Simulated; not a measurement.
# BN: single points about a listed cell, part 2 of 2

How do energy, forces, pressure and gap of BN change under moves of single atoms, random distortions, further strains and shifts, swapped elements? Each case is one self-consistent run.

DFT PBE, scalar-relativistic, plane waves, PAW.

## Step 8: A change within a subgroup

The change: strain xx, yy, zz, yz, xz, xy = +4.4, -4.3, +3.0, -6.0, +0.0, +0.0 %; atoms moved by 0.15 Å root mean square, at most 0.15 Å.

input.yaml

```yaml
crystal:
  lattice:
    - [0.0, 3.2165198076, 2.021463332]
    - [1.3068791409, -0.1299654744, 2.2311822818]
    - [1.3068791409, 3.346485282, -0.2097189498]
  atoms:
    - { symbol: B, position: [0.0343610364, -0.0043401184, 1.0043401184] }
    - { symbol: "N", position: [0.6323389536, 0.6710401084, 0.3289598916] }
basis:
  ecutwfc: 420
kpoints:
  mp_grid: { grid: [12, 12, 12] }
hamiltonian:
  xc: pbe
scf:
  occupations: { method: gaussian, width: 0.02 }
output:
  forces: true
  stress: true
  eigenvalues: true
  populations: true
```

Started as:

```
$ dft run input.yaml --threads 1 --pin off --max-ram 1331MiB --backend cpu --events-out ev --progress --plain --runs-dir out
```

Output, cut to the lines that bear on the results:

```text
Warning: RAYON_NUM_THREADS=1 ignored (pool sized by the plan → 1); use --threads N
[...]
Pseudopotentials: kind: paw
Pseudopotential: B, paw, valence charge 3, recommended cutoff 420 eV (normal), B.paw
Pseudopotential: N, paw, valence charge 5, recommended cutoff 420 eV (normal), N.paw
Functional definition: PBE
[...]
Crystal: 2 atoms, lattice volume = 19.445 Å³
Basis set: ecut = 420 eV, 381 PW (Γ), exchange–correlation on 54×36×50 points (8 copies of the dense FFT grid, shifted against one another)
Bands: 8, of which v1, the nominal top of the filled ones, is band 4 counted from 1 (3 counted from 0)
Symmetry: 2 space group operations
Space group: Cm (ITA 8), of the structure as read, at distance tolerance 2.7e-5 Å
k-points: 476 of 1728 (time reversal used)
[...]
SCF iter   1: F=—  HF=-541.733777 eV  |F-HF|=—  |Δ(HF+E_count)|=         —  Δρ=3.46e-3  dr2=2.01e-3  ethr=1.77e-3  ⟨swp⟩=4.9  Hψ=25540  notcnv=0
[...]
SCF iter   6: F=-541.734356 eV  HF=-541.734356 eV  |F-HF|=3.35e-9  |Δ(HF+E_count)|=   1.47e-7  Δρ=4.21e-6  dr2=1.23e-9  ethr=5.51e-10  ⟨swp⟩=2.5  Hψ=14346  notcnv=0
[...]
SCF converged after 6 iterations
Free energy (F): -541.734356 eV
[...]
E sigma→0 (E₀):  -541.734356 eV
Fermi energy:    5.971329 eV
[...]
--- Forces (eV/Å), atoms counted from 1 ---
  atom   1  B      0.00000000    -2.99594477    -2.48385568
  atom   2  N     -0.00000000     2.99597038     2.48386530
[...]
--- Stress (GPa, compression-positive) ---
      -28.905997       0.000000       0.000000
        0.000000      -6.253889      -4.395027
        0.000000      -4.394995     -25.777330
  P = ⅓ Tr σ = -20.3124 GPa (-203.124 kbar)
--- Band table (eV; the first three rows and the last of 476) ---
  k-point 0: bands = ["-12.9399", "0.7468", "2.0817", "4.1327", "8.2399", "13.5484", "15.6563", "16.1735"]
[...]
--- Löwdin populations: 2 sites ---
  site symbol       q [e]
     0      B      2.6066
     1      N      5.3394
  spilling = 0.006753 (of n_electrons = 8.000000)
```

Run time: 28 s. Hardware: 1 thread of an x86-64 CPU, shared host; peak memory 0.4 GiB.

Per atom:

| atom | Löwdin electrons |
| --- | --- |
| B1 | 2.61 |
| N2 | 5.34 |

Sizes of the forces (eV/Å): B1 3.89, N2 3.89.

## Step 9: A single atom displaced

Against the listed cell: atom 2 (N) moved by 0.23 Å.

input.yaml

```yaml
crystal:
  lattice:
    - [0.0, 3.49531583, 2.16609124]
    - [1.2516321, 0.0, 2.16609124]
    - [1.2516321, 3.49531583, 0.0]
  atoms:
    - { symbol: B, position: [4.865e-05, 4.865e-05, 0.99995135] }
    - { symbol: "N", position: [0.5618932097, 0.7071924155, 0.4096630088] }
basis:
  ecutwfc: 420
kpoints:
  mp_grid: { grid: [12, 12, 12] }
hamiltonian:
  xc: pbe
scf:
  occupations: { method: gaussian, width: 0.02 }
output:
  forces: true
  stress: true
  eigenvalues: true
```

Started as:

```
$ dft run input.yaml --threads 1 --pin off --max-ram 1331MiB --backend cpu --events-out ev --progress --plain --runs-dir out
```

Output, cut to the lines that bear on the results:

```text
Warning: RAYON_NUM_THREADS=1 ignored (pool sized by the plan → 1); use --threads N
[...]
[... 4 set-up lines as earlier in the session ...]
[...]
Crystal: 2 atoms, lattice volume = 18.953 Å³
Basis set: ecut = 420 eV, 365 PW (Γ), exchange–correlation on 60×36×50 points (8 copies of the dense FFT grid, shifted against one another)
Bands: 8, of which v1, the nominal top of the filled ones, is band 4 counted from 1 (3 counted from 0)
[... 2 set-up lines as earlier in the session ...]
k-points: 868 of 1728 (time reversal used)
[...]
SCF iter   1: F=—  HF=-541.360166 eV  |F-HF|=—  |Δ(HF+E_count)|=         —  Δρ=3.81e-3  dr2=1.05e-3  ethr=1.77e-3  ⟨swp⟩=4.9  Hψ=47352  notcnv=0
[...]
SCF iter   6: F=-541.362100 eV  HF=-541.362100 eV  |F-HF|=1.37e-9  |Δ(HF+E_count)|=   5.72e-8  Δρ=2.17e-6  dr2=3.10e-10  ethr=2.94e-10  ⟨swp⟩=2.2  Hψ=25082  notcnv=0
[...]
SCF converged after 6 iterations
Free energy (F): -541.362100 eV
[...]
E sigma→0 (E₀):  -541.362100 eV
Fermi energy:    6.462011 eV
[...]
--- Forces (eV/Å), atoms counted from 1 ---
  atom   1  B      9.10812530    -0.84171671    -6.07644307
  atom   2  N     -9.10812695     0.84171674     6.07644750
[...]
--- Stress (GPa, compression-positive) ---
       48.721989       7.647634     -25.464984
        7.647633       0.722116      -5.211211
      -25.464886      -5.211211      10.431363
  P = ⅓ Tr σ = 19.9585 GPa (199.585 kbar)
--- Band table (eV; the first three rows and the last of 868) ---
  k-point 0: bands = ["-13.5663", "-0.2644", "0.8418", "5.0631", "9.0166", "13.2213", "17.2582", "17.7402"]
[...]
```

Wall time 36 s (1 thread of an x86-64 CPU, shared host); peak memory 0.51 GiB.

## Step 10: Results

This closing draws on all 2 parts.

```
step                                              case  energy (meV/atom)  pressure (GPa)  largest force (eV/Å)  gap on the mesh (eV)
   2            random moves and strain, cell strained               +0.0           -25.7                  6.84                  1.37
   3                                    one atom moved             -798.9             9.0                  4.68                  3.09
   5        one element swapped, cell strained: N → Bi                n/a            40.4                  0.03                  0.18
   7  substitution of an element, cell strained: N → P                n/a           113.2                 15.19                  0.00
   8                        a change within a subgroup             -641.8           -20.3                  3.89                  3.68
   9                           a single atom displaced             -455.7            20.0                 10.98                  2.79
```

Energies are counted from step 2, with the smearing taken to zero. Other atoms or functionals have another zero of energy (n/a). A gap of 0.00 means none on the mesh at this level.

Among the distorted cells of the listed formula and level the largest force, 10.98 eV/Å, comes in step 9, shared by 2 atoms. Among the distorted cells of the listed formula and level the gap runs from 1.37 eV to 3.68 eV. Spin-orbit coupling is left out, which matters for the bands of Bi. Where forces pass 15 eV/Å atoms stand far too close, the PAW spheres overlap strongly and those numbers are rough.

The gaps are Kohn-Sham values of a semilocal functional, not quasiparticle or optical gaps. Such gaps usually fall short of the measured ones; spin-orbit coupling, left out here, narrows gaps with Bi, so the two errors partly cancel.
